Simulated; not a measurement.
# Ti2Te2Se: one candidate of a structure search

The task: take a trial cell of Ti2Te2Se to zero force and stress.

Computed with an electronic-structure code (DFT PBE, scalar-relativistic, plane waves, PAW, unless a step's input says otherwise).

## Step 1: The system as given

Symmetry: P4/mmm, No. 123, tetragonal system. The conventional cell has a = 4.517 Å, b = 4.517 Å, c = 5.972 Å, α = 90.00°, β = 90.00°, γ = 90.00°. Ti (site symmetry mmm) is surrounded by 4 Te at 2.63 Å and 4 Ti at 3.19 Å and 4 Se at 3.74 Å. Around Te (site symmetry 4mm) lie 4 Ti at 2.63 Å and 1 Te at 2.68 Å. Se (site symmetry 4/mmm) has 8 Te at 3.59 Å and 8 Ti at 3.74 Å as nearest neighbours.

Coordinates:

```cif
data_structure
_symmetry_space_group_name_H-M 'P 1'
_symmetry_Int_Tables_number 1
_cell_length_a 4.5175
_cell_length_b 4.5175
_cell_length_c 5.9723
_cell_angle_alpha 90.000
_cell_angle_beta 90.000
_cell_angle_gamma 90.000
_cell_volume 121.88
loop_
_atom_site_label
_atom_site_type_symbol
_atom_site_fract_x
_atom_site_fract_y
_atom_site_fract_z
_atom_site_occupancy
Ti1 Ti 0.50000 0.00000 0.50000 1
Ti2 Ti 0.00000 0.50000 0.50000 1
Te1 Te 0.50000 0.50000 0.72471 1
Te2 Te 0.50000 0.50000 0.27529 1
Se1 Se 0.00000 0.00000 0.00000 1
```

A structure generator made this guess: species swapped into a database cell of BaAs2Pd2 (P4/mmm, No. 123), with Se on the Ba sites, Te on the As sites and Ti on the Pd sites. Lengths come from tabulated atomic sizes and are only a guess.

## Step 2: The guess as it stands, on a coarse mesh

input.yaml reads:

```yaml
crystal:
  lattice:
    - [4.51746384, 0.0, 0.0]
    - [0.0, 4.51746384, 0.0]
    - [0.0, 0.0, 5.9723095]
  atoms:
    - { symbol: Ti, position: [0.5, 0.0, 0.5], spin: 1.0 }
    - { symbol: Ti, position: [0.0, 0.5, 0.5], spin: 1.0 }
    - { symbol: Te, position: [0.5, 0.5, 0.72470683] }
    - { symbol: Te, position: [0.5, 0.5, 0.27529317] }
    - { symbol: Se, position: [0.0, 0.0, 0.0] }
basis:
  ecutwfc: 420
kpoints:
  mp_grid: { grid: [4, 4, 4] }
hamiltonian:
  xc: pbe
scf:
  occupations: { method: gaussian, width: 0.1 }
  lower_state_search: "off"
output:
  forces: true
  stress: true
  eigenvalues: true
  populations: true
magnetization:
  spin_polarized: true
```

On the command line:

```bash
$ dft run input.yaml --threads 1 --pin off --max-ram 2560MiB --backend cpu --events-out ev --progress --plain --runs-dir out
```

The log of the run, cut to the lines that bear on the results:

```text
Warning: RAYON_NUM_THREADS=1 ignored (pool sized by the plan → 1); use --threads N
[...]
Pseudopotentials: kind: paw
Pseudopotential: Ti, paw, valence charge 12, recommended cutoff 420 eV (normal), Ti.paw
Pseudopotential: Te, paw, valence charge 16, recommended cutoff 420 eV (normal), Te.paw
Pseudopotential: Se, paw, valence charge 16, recommended cutoff 420 eV (normal), Se.paw
Functional definition: PBE
[...]
Crystal: 5 atoms, lattice volume = 121.880 Å³
Basis set: ecut = 420 eV, 2387 PW (Γ), exchange–correlation on 64×64×80 points (8 copies of the dense FFT grid, shifted against one another)
Bands: 45, of which v1, the nominal top of the filled ones, is band 36 counted from 1 (35 counted from 0)
Symmetry: 16 space group operations
Space group: P4/mmm (ITA 123), of the structure as read, at distance tolerance 5.0e-5 Å
[...]
WARN: the starting moments were not kept: the SCF closed with an absolute magnetisation of 1.8e-5 μB, where they sum to 2 μB in size (2 sites). That is at most 0.1 of that sum. Measured as dr2_m measures the in/out step, that magnetisation stands 2.5e-11 eV from none, at or under the [...]
E sigma→0 (E₀):  -24426.726352 eV
Entropy (-TS):   -0.015262 eV (-3.052 meV/atom)
Fermi energy:    10.530113 eV
[...]
--- Forces (eV/Å), atoms counted from 1 ---
  atom   1  Ti    -0.00000000    -0.00000000     0.00000000
  atom   2  Ti     0.00000000    -0.00000000     0.00000000
  atom   3  Te     0.00000000     0.00000000     5.30087992
  atom   4  Te     0.00000000     0.00000000    -5.30087992
  atom   5  Se    -0.00000000     0.00000000     0.00000000
[...]
--- Stress (GPa, compression-positive) ---
        7.225587       0.000000       0.000000
        0.000000       7.225587       0.000000
        0.000000       0.000000      11.730810
  P = ⅓ Tr σ = 8.7273 GPa (87.273 kbar)
--- Band table (eV; the first three rows and the last of 36) ---
[...]
--- Löwdin populations: 5 sites ---
  site symbol       q [e]    m [muB]
     0     Ti     11.6403    -0.0000
     1     Ti     11.6403    -0.0000
     2     Te     15.8161     0.0000
     3     Te     15.8161     0.0000
     4     Se     16.5576    -0.0000
  spilling = 0.007354 (of n_electrons = 72.000000)
```

It took 26 s on 1 thread of Arm Neoverse V2, shared host; peak memory 0.48 GiB.

By site:

```tsv
atom	Löwdin electrons
Ti1	11.64
Ti2	11.64
Te3	15.82
Te4	15.82
Se5	16.56
```

The Löwdin counts miss 0.53 of the 72 electrons, which the atomic orbitals do not span, so they are no charges.

Read-out: pressure 8.7 GPa, largest force 5.30 eV/Å, gap on this mesh none (metal). A guess like this is first relaxed loosely on the coarse mesh.

## Step 3: Rough relaxation on the coarse mesh

Changes to input.yaml since step 2:

```diff
@@ -27 +27,6 @@
   spin_polarized: true
+relax:
+  adjacent_minimum: "off"
+  f_tol: 0.04
+  max_steps: 70
+  cell: { stress_tol: 0.4 }
```

On the command line:

```bash
$ dft run input.yaml --threads 1 --pin off --max-ram 2560MiB --backend cpu --events-out ev --progress --plain --runs-dir out
```

The log of the run:

```text
Warning: RAYON_NUM_THREADS=1 ignored (pool sized by the plan → 1); use --threads N
Engine: dft, aarch64-unknown-linux-gnu
Pseudopotentials: kind: paw
Pseudopotential: Ti, paw, valence charge 12, recommended cutoff 420 eV (normal), Ti.paw
Pseudopotential: Te, paw, valence charge 16, recommended cutoff 420 eV (normal), Te.paw
Pseudopotential: Se, paw, valence charge 16, recommended cutoff 420 eV (normal), Se.paw
Functional definition: PBE
  parameter kappa = 0.804
  parameter beta = 0.06672455060314922
  exchange = pbe_x(kappa = kappa, mu = beta*pi^2/3)
  correlation = pbe_c(beta = beta)
Crystal: 5 atoms, lattice volume = 121.880 Å³
Basis set: ecut = 420 eV, 2387 PW (Γ), exchange–correlation on 64×64×80 points (8 copies of the dense FFT grid, shifted against one another)
Bands: 45, of which v1, the nominal top of the filled ones, is band 36 counted from 1 (35 counted from 0)
Symmetry: 16 space group operations
Space group: P4/mmm (ITA 123), of the structure as read, at distance tolerance 5.0e-5 Å
Magnetic group: BNS 123.339 (UNI 999), of the structure as read, at distance tolerance 5.0e-5 Å
k-points: 18 of 64
Non-local potential: Ti, projectors of the file, l = 0: 3, l = 1: 2, l = 2: 3, l = 3: 1
Non-local potential: Te, projectors of the file, l = 0: 2, l = 1: 2, l = 2: 2, l = 3: 2
Non-local potential: Se, projectors of the file, l = 0: 2, l = 1: 2, l = 2: 3, l = 3: 1
PAW form: soft (Blöchl's): semilocal exchange-correlation on the pseudo side does not see the compensation charge
PAW one-centre angular grid: Ti, 590 points (default); XC on 64 Gauss nodes
PAW one-centre angular grid: Te, 590 points (default); XC on 64 Gauss nodes
PAW one-centre angular grid: Se, 590 points (default); XC on 64 Gauss nodes
Initial density: superposition of atomic densities (chi_scale 0.1, normalization cell, long waves kept (reshape's long-wave potential 0.09 eV rms))
Starting moments: Σ|m| = 2 μB on 2 of 5 sites
Initial wavefunctions: pseudopotential atomic-orbital guess
Functional: x = pbe(κ = 0.804, μ = 0.2195149727645171), c = pbe(β = 0.06672455060314922)
SCF iter   1: F=—  HF=-24443.664538 eV  |F-HF|=—  |Δ(HF+E_count)|=         —  Δρ=1.12e-1 (↑1.12e-1 ↓9.93e-2)  dr2=1.79e2  dr2_m=1.21e-1  M=2.513 μB ∫|m|=2.648 μB  β_m=1.00  ethr=3.10e-3  ⟨swp⟩=7.0  Hψ=7163  notcnv=0
preconditioner: auto → Kerker (q_TF=auto, 2.499 Å⁻¹)  [metal: Δε(μ)=0.020 eV  Ē_g=6.107 eV  σ=0.100 eV  W_gap=0.11  n_scr=28 (ndim 8)  ℏωp=17.2 eV  f_vac=0.000  D(μ)=8.13/eV (n_scr^D=90)]
spin=Collinear: Kerker preconditioning applied to the charge; magnetization (m = ρ↑ − ρ↓) channel mixes plain (no charge-response kernel on spin).
SCF iter   2: F=—  HF=-24429.181170 eV  |F-HF|=—  |Δ(HF+E_count)|=    1.45e1  Δρ=4.59e-2 (↑4.59e-2 ↓2.42e-2)  dr2=1.19e1  dr2_m=5.04e-1  M=1.029 μB ∫|m|=1.350 μB  β_m=0.30  ethr=3.10e-3  ⟨swp⟩=4.0  Hψ=3964  notcnv=0  defer=52
SCF iter   3: F=—  HF=-24427.827565 eV  |F-HF|=—  |Δ(HF+E_count)|=    1.35e0  Δρ=3.13e-2 (↑3.13e-2 ↓1.67e-2)  dr2=5.04e0  dr2_m=2.68e-1  M=1.007 μB ∫|m|=1.325 μB  β_m=0.30  ethr=3.10e-3  ⟨swp⟩=2.6  Hψ=2563  notcnv=0  defer=58
SCF iter   4: F=—  HF=-24426.818866 eV  |F-HF|=—  |Δ(HF+E_count)|=    1.01e0  Δρ=1.59e-2 (↑9.63e-3 ↓1.59e-2)  dr2=1.09e0  dr2_m=1.07e-1  M=1.015 μB ∫|m|=1.362 μB  β_m=0.30  ethr=3.10e-3  ⟨swp⟩=3.0  Hψ=3151  notcnv=0  defer=60
SCF iter   5: F=—  HF=-24426.723620 eV  |F-HF|=—  |Δ(HF+E_count)|=   9.52e-2  Δρ=1.44e-2 (↑1.44e-2 ↓9.92e-3)  dr2=6.29e-1  dr2_m=1.06e-1  M=0.876 μB ∫|m|=1.140 μB  β_m=0.30  ethr=1.51e-3  ⟨swp⟩=2.4  Hψ=2211  notcnv=0  defer=60
SCF iter   6: F=—  HF=-24426.678448 eV  |F-HF|=—  |Δ(HF+E_count)|=   4.52e-2  Δρ=1.07e-2 (↑1.07e-2 ↓6.07e-3)  dr2=5.49e-2  dr2_m=7.18e-2  M=0.782 μB ∫|m|=1.059 μB  β_m=0.30  ethr=8.73e-4  ⟨swp⟩=2.2  Hψ=2331  notcnv=0  defer=54
Mixer restart at iter 6: flushing history
spin-set hold released at iteration 6 (site moments contracting): the magnetisation degrees of freedom join the quasi-Newton model from the next iteration; the mixer history was flushed
SCF iter   7: F=—  HF=-24426.680932 eV  |F-HF|=—  |Δ(HF+E_count)|=   2.48e-3  Δρ=6.92e-3 (↑6.92e-3 ↓6.62e-3)  dr2=2.33e-2  dr2_m=4.82e-2  M=0.703 μB ∫|m|=0.978 μB  β_m=0.61  ethr=7.62e-5  ⟨swp⟩=2.2  Hψ=2359  notcnv=0  defer=54
SCF iter   8: F=—  HF=-24426.700698 eV  |F-HF|=—  |Δ(HF+E_count)|=   1.98e-2  Δρ=5.77e-3 (↑5.77e-3 ↓3.90e-3)  dr2=1.42e-2  dr2_m=2.50e-2  M=0.518 μB ∫|m|=0.754 μB  β_m=0.81  ethr=3.24e-5  ⟨swp⟩=2.0  Hψ=2709  notcnv=0  defer=54
SCF iter   9: F=—  HF=-24426.726603 eV  |F-HF|=—  |Δ(HF+E_count)|=   2.59e-2  Δρ=2.47e-3 (↑1.75e-3 ↓2.47e-3)  dr2=9.27e-3  dr2_m=4.55e-3  M=0.187 μB ∫|m|=0.342 μB  β_m=0.80  ethr=1.98e-5  ⟨swp⟩=2.0  Hψ=2932  notcnv=0  defer=54
SCF iter  10: F=—  HF=-24426.731786 eV  |F-HF|=—  |Δ(HF+E_count)|=   5.18e-3  Δρ=8.25e-4 (↑6.01e-4 ↓8.25e-4)  dr2=2.89e-4  dr2_m=4.88e-4  M=0.057 μB ∫|m|=0.133 μB  β_m=0.90  ethr=1.29e-5  ⟨swp⟩=2.0  Hψ=2837  notcnv=0  defer=54
SCF iter  11: F=—  HF=-24426.733510 eV  |F-HF|=—  |Δ(HF+E_count)|=   1.72e-3  Δρ=4.62e-4 (↑2.76e-4 ↓4.62e-4)  dr2=2.07e-4  dr2_m=1.40e-4  M=0.030 μB ∫|m|=0.067 μB  β_m=0.95  ethr=4.01e-7  ⟨swp⟩=2.4  Hψ=3078  notcnv=0  defer=54
SCF iter  12: F=—  HF=-24426.733967 eV  |F-HF|=—  |Δ(HF+E_count)|=   4.56e-4  Δρ=1.15e-4 (↑1.15e-4 ↓7.58e-5)  dr2=6.77e-5  dr2_m=5.26e-6  M=0.004 μB ∫|m|=0.010 μB  β_m=0.98  ethr=2.87e-7  ⟨swp⟩=2.1  Hψ=2900  notcnv=0  defer=54
SCF iter  13: F=—  HF=-24426.733982 eV  |F-HF|=—  |Δ(HF+E_count)|=   1.52e-5  Δρ=5.93e-5 (↑5.93e-5 ↓2.49e-5)  dr2=1.72e-5  dr2_m=8.32e-7  M=0.002 μB ∫|m|=0.004 μB  β_m=0.94  ethr=9.41e-8  ⟨swp⟩=2.1  Hψ=1926  notcnv=0  defer=54
SCF iter  14: F=—  HF=-24426.733983 eV  |F-HF|=—  |Δ(HF+E_count)|=   8.84e-7  Δρ=1.65e-5 (↑1.65e-5 ↓8.50e-6)  dr2=1.22e-6  dr2_m=1.12e-7  M=0.000 μB ∫|m|=0.001 μB  β_m=0.97  ethr=2.38e-8  ⟨swp⟩=2.2  Hψ=2000  notcnv=0  defer=54
SCF iter  15: F=—  HF=-24426.733983 eV  |F-HF|=—  |Δ(HF+E_count)|=   1.53e-7  Δρ=6.74e-6 (↑6.74e-6 ↓5.61e-6)  dr2=5.03e-7  dr2_m=3.97e-9  M=-0.000 μB ∫|m|=0.000 μB  β_m=0.99  ethr=1.69e-9  ⟨swp⟩=2.3  Hψ=2128  notcnv=0  defer=54
iter 16 did not close the SCF: its close was put off for a magnetic moment that had not settled (scf_convergence_deferred on its scf_iter line)
SCF iter  16: F=-24426.733983 eV  HF=-24426.733983 eV  |F-HF|=2.14e-9  |Δ(HF+E_count)|=   1.86e-9  Δρ=2.54e-6 (↑2.54e-6 ↓1.93e-6)  dr2=5.99e-9  dr2_m=4.34e-9  M=0.000 μB ∫|m|=0.000 μB  β_m=0.99  ethr=1.39e-10  ⟨swp⟩=10.4  Hψ=6853  notcnv=0
iter 17 did not close the SCF: its close was put off for a magnetic moment that had not settled (scf_convergence_deferred on its scf_iter line)
SCF iter  17: F=-24426.733983 eV  HF=-24426.733983 eV  |F-HF|=3.57e-10  |Δ(HF+E_count)|=   7.05e-9  Δρ=6.12e-7 (↑4.29e-7 ↓6.12e-7)  dr2=1.06e-9  dr2_m=1.43e-10  M=-0.000 μB ∫|m|=0.000 μB  β_m=1.00  ethr=8.32e-12  ⟨swp⟩=1.5  Hψ=4710  notcnv=0
SCF iter  18: F=-24426.733983 eV  HF=-24426.733983 eV  |F-HF|=4.00e-11  |Δ(HF+E_count)|=  5.64e-10  Δρ=1.51e-7 (↑1.51e-7 ↓1.49e-7)  dr2=3.23e-11  dr2_m=1.81e-11  M=-0.000 μB ∫|m|=0.000 μB  ethr=1.47e-12  ⟨swp⟩=1.1  Hψ=4329  notcnv=0
WARN: the starting moments were not kept: the SCF closed with an absolute magnetisation of 1.8e-5 μB, where they sum to 2 μB in size (2 sites). That is at most 0.1 of that sum. Measured as dr2_m measures the in/out step, that magnetisation stands 2.6e-11 eV from none, at or under the dr2_threshold of 1.0e-7 eV: it is no larger than a step whose dr2_m would equal this threshold. The system may hold no moment; this SCF shows only that its start led to no more than that. To try another start: raise the starting moments (crystal.atoms[].spin, magnetization.per_species, magnetization.initial_magnetization, or on a non-collinear deck that types none of these the spinor_matrix: blocks that start its atoms; where the total moment is fixed, keep their sum and leave initial_magnetization as it is; typed ones take the place of any that the run laid by itself, positive ones on a crystal's lanthanoids without a Hubbard term where scf.initial_density.shell_occupations: [] is typed) or, if the notice of its spin-set hold's release reads "site moments contracting" or "site moments show no strong build", lengthen the hold (scf.mixing.spin_hold: { on: { confirm: 4 } }). Each may lead to a state that holds a moment. A second SCF, from the converged charge density, with the starting moments and any scf.initial_density.shell_occupations laid on it anew, would have followed, and was not run: the deck does not ask for one (magnetization.retry_lost_moments is false, the default). To let it run, set magnetization.retry_lost_moments: true and run the deck again, where that key's refused combinations let it; where memory then withholds it, that run's warning says so.
SCF 1 converged in 18 iterations: F = -24426.733983 eV  dr2 = 3.23e-11
relax step   1: F+E_penalty+E_count = -24426.73398316 eV  Δ(F+E_penalty+E_count) = +0.000e0 eV  max|allowed force component| = 5.301e0 eV/Å  Δτ_max = 0.0000 Å  P = +8.727 GPa  Ω = 121.880 Å³  (18 SCF iters, dr2 threshold 1.00e-7 eV, accepted)
[... from here on, the SCF cycles and remarks between the steps are left out ...]
relax step   2: F+E_penalty+E_count = -24427.93691169 eV  Δ(F+E_penalty+E_count) = -1.203e0 eV  max|allowed force component| = 4.796e-1 eV/Å  Δτ_max = 0.1949 Å  P = +0.823 GPa  Ω = 124.656 Å³  energy of the carried Pulay correction = -3.829e-4 eV  (14 SCF iters, dr2 threshold 5.00e-7 eV, accepted)
relax step   3: F+E_penalty+E_count = -24428.01245856 eV  Δ(F+E_penalty+E_count) = -7.555e-2 eV  max|allowed force component| = 1.989e-1 eV/Å  Δτ_max = 0.0207 Å  P = +0.362 GPa  Ω = 124.550 Å³  energy of the carried Pulay correction = -3.685e-4 eV  (12 SCF iters, dr2 threshold 5.00e-7 eV, accepted)
relax step   4: F+E_penalty+E_count = -24428.05196614 eV  Δ(F+E_penalty+E_count) = -3.951e-2 eV  max|allowed force component| = 2.489e-2 eV/Å  Δτ_max = 0.0199 Å  P = +0.203 GPa  Ω = 124.079 Å³  energy of the carried Pulay correction = -3.040e-4 eV  (11 SCF iters, dr2 threshold 5.00e-7 eV, accepted)
relax step   5: F+E_penalty+E_count = -24428.05559190 eV  Δ(F+E_penalty+E_count) = -3.626e-3 eV  max|allowed force component| = 1.114e-2 eV/Å  Δτ_max = 0.0027 Å  P = +0.078 GPa  Ω = 124.310 Å³  energy of the carried Pulay correction = -3.356e-4 eV  (9 SCF iters, dr2 threshold 5.00e-7 eV, accepted)
relax step   6: F+E_penalty+E_count = -24428.06953250 eV  Δ(F+E_penalty+E_count) = -1.394e-2 eV  max|allowed force component| = 1.050e-2 eV/Å  Δτ_max = 0.0127 Å  P = -0.030 GPa  Ω = 124.076 Å³  energy of the carried Pulay correction = -3.037e-4 eV  (12 SCF iters, accepted)
relax step   7: F+E_penalty+E_count = -24428.07261515 eV  Δ(F+E_penalty+E_count) = -3.083e-3 eV  max|allowed force component| = 1.012e-2 eV/Å  Δτ_max = 0.0000 Å  P = +0.034 GPa  Ω = 124.076 Å³  stress off target by 6.13e-2 GPa  SCF on the basis re-selected at this cell (its energy is not comparable with the rows above)  (6 SCF iters)
basis re-selected at this cell: Δ(F+E_penalty+E_count) = -3.083e-3 eV, ΔP = +0.064 GPa vs the last step (what re-selecting the basis moved, of the pressure what is left beyond the Pulay correction that the steps carried, after the strain that the cell walked since its last selection, with what the two solves' SCF thresholds leave and, on support functions, any second-order correction that the steps lacked; it is no measure of the basis error at this ecutwfc). The dense FFT grid was sized anew with the basis: this SCF ran on 30×30×45 points, the steps before it on 32×32×40, so part of this shift can come from that change (see relax.cell in the input reference). This SCF's stress stands 6.13e-2 GPa from its target on what of the cell is left free (relax.cell.stress_tol is 4.00e-1 GPa) and its largest allowed force component is 1.01e-2 eV/Å (relax.f_tol is 4.00e-2 eV/Å): within both
SCF converged after 6 iterations
Magnetization: -0.0000 μB (36.0000 up, 36.0000 down)
Absolute magnetization: 0.0000 μB (∫|ρ↑−ρ↓|, with the PAW one-centre terms)
Spin contamination: 0.0000 ħ² per cell (⟨S²⟩ above its minimum at these occupations)
Per-site moments (μB) at R_I (Å): [(1.0290213231054105e-6, 1.1533722293322717), (1.0290213232193955e-6, 1.1533722293322717), (-5.630792333219866e-7, 1.1533722293322717), (-5.630792331457979e-7, 1.153372229332272), (-7.469333462017667e-6, 1.4119130018491504)]
Free energy (F): -24428.072615 eV
Harris-Foulkes:  -24428.072615 eV  (|F-HF|=8.04e-10)
Internal energy: -24428.052655 eV  (E = F + TS)
E sigma→0 (E₀):  -24428.062635 eV
Entropy (-TS):   -0.019960 eV (-3.992 meV/atom)
Fermi energy:    10.139749 eV
--- Per-component energies (eV) ---
  E_band       = -1222.518433
  E_kinetic    = 1021.364278
  E_local      = -6576.533627  (includes V_loc(G=0)·N_el)
  E_nonlocal   = -1196.855230
  E_hartree    = 3481.123441
  E_xc         = -546.056322
  E_vxc        = -548.154256  (∫ρ·V_xc dr)
  E_paw        = -13332.407973  (= ΣΔE_a)
  E_vpaw       = -884.588051  (= ΣTr[D̂ρ^β])
  E_aug_tail   = -0.000655  (compensation charges beyond the density's cutoff)
  E_ewald      = -7278.686566
  E_smearing   = -0.019960  (= −TS)
  E_closure    = 0.000000  (closes the sum)
  Σ components = -24428.072615   (vs F -24428.072615, Δ=0.00e0)
--- Forces (eV/Å), atoms counted from 1 ---
  atom   1  Ti     0.00000000    -0.00000000    -0.00000000
  atom   2  Ti    -0.00000000     0.00000000     0.00000000
  atom   3  Te    -0.00000000     0.00000000    -0.01011618
  atom   4  Te     0.00000000     0.00000000     0.01011618
  atom   5  Se     0.00000000     0.00000000     0.00000000
  max |Σ_I F_I| component: 1.73e-18 eV/Å
--- Stress (GPa, compression-positive) ---
        0.021022      -0.000000      -0.000000
       -0.000000       0.021022      -0.000000
       -0.000000      -0.000000       0.061263
  P = ⅓ Tr σ = 0.0344 GPa (0.344 kbar)
--- Band table (eV; the first three rows and the last of 36) ---
  k-point 0 ↑: bands = ["-47.0880", "-47.0419", "-36.9496", "-36.9259", "-36.9259", "-36.8544", "-36.8535", "-26.7724", "-26.7640", "-26.7640", "-26.7452", "-26.7443", "-26.7443", "-26.7415", "-26.7229", "-26.7225", "-26.7213", "-23.4965", "-23.4353", "-23.3625", "-23.3625", "-23.1629", "-23.1629", "-2.9593", "-0.8010", "-0.5443", "4.6340", "7.1059", "7.1059", "7.3823", "7.3823", "8.3870", "8.6841", "9.1909", "10.0778", "10.4942", "10.4942", "10.6410", "11.4350", "11.4350", "11.4392", "12.2714", "13.0230", "13.3033", "13.3033"]
[... 3 lines left out ...]
--- Relaxed structure (6 steps of the walk, 6 accepted, 1 SCFs on fresh bases) ---
  F+E_penalty+E_count = -24428.07261515 eV   max|allowed force component| = 1.012e-2 eV/Å   (the final SCF, on the basis selected at the relaxed cell)
  cell:  # Å, volume = 124.0761 Å³
    - [4.309910165144573, -2.2812241696393582e-33, 0.0]
    - [-2.2812241696393582e-33, 4.309910165144573, 0.0]
    - [0.0, 0.0, 6.679620243928173]
  atoms:
    - { symbol: Ti, position: [0.49999999999999994, -2.8977110950725377e-36, 0.5] }
    - { symbol: Ti, position: [3.1870658667787747e-35, 0.49999999999999994, 0.5] }
    - { symbol: Te, position: [0.49999999999999994, 0.49999999999999994, 0.7667212198108908] }
    - { symbol: Te, position: [0.49999999999999994, 0.49999999999999994, 0.2332787801891091] }
    - { symbol: Se, position: [1.52379635171918e-35, -1.773599032328881e-36, 1.1618443257013436e-19] }
--- Löwdin populations: 5 sites ---
  site symbol       q [e]    m [muB]
     0     Ti     11.5939     0.0000
     1     Ti     11.5939     0.0000
     2     Te     15.9478    -0.0000
     3     Te     15.9478    -0.0000
     4     Se     16.4741    -0.0000
  spilling = 0.006146 (of n_electrons = 72.000000)
```

It took 2.3 min on 1 thread of Arm Neoverse V2, shared host; peak memory 0.51 GiB.

Step by step:

| step | E - E(step 1) (eV/cell) | largest force component (eV/Å) | pressure (GPa) | volume (Å³) |
| --- | --- | --- | --- | --- |
| 1 | 0.0000 | 5.3009 | 8.73 | 121.88 |
| 2 | -1.2029 | 0.4796 | 0.82 | 124.66 |
| 3 | -1.2785 | 0.1989 | 0.36 | 124.55 |
| 4 | -1.3180 | 0.0249 | 0.20 | 124.08 |
| 5 | -1.3216 | 0.0111 | 0.08 | 124.31 |
| 6 | -1.3355 | 0.0105 | -0.03 | 124.08 |
| 7 | -1.3386 | 0.0101 | 0.03 | 124.08 |

Step 1 is the start. Step 7 repeats the geometry before it on a plane-wave basis chosen anew for that cell, so its energy need not be comparable with the rows above.

|  | before | after | change |
| --- | --- | --- | --- |
| a (Å) | 4.517 | 4.310 | -4.6 % |
| b (Å) | 4.517 | 4.310 | -4.6 % |
| c (Å) | 5.972 | 6.680 | +11.8 % |
| volume (Å³/atom) | 24.38 | 24.82 | +1.8 % |
| shortest distance (Å) | 2.627 | 2.796 | +6.4 % |
| space group (0.01 Å) | P4/mmm | P4/mmm | same |

Forces and stress were held to the start's 16 operations: a distortion of lower symmetry was not tested.

Per atom:

```tsv
atom	Löwdin electrons
Ti1	11.59
Ti2	11.59
Te3	15.95
Te4	15.95
Se5	16.47
```

The Löwdin counts miss 0.44 of the 72 electrons, which the atomic orbitals do not span, so they are no charges.

(Part 1 of 2 ends here.)
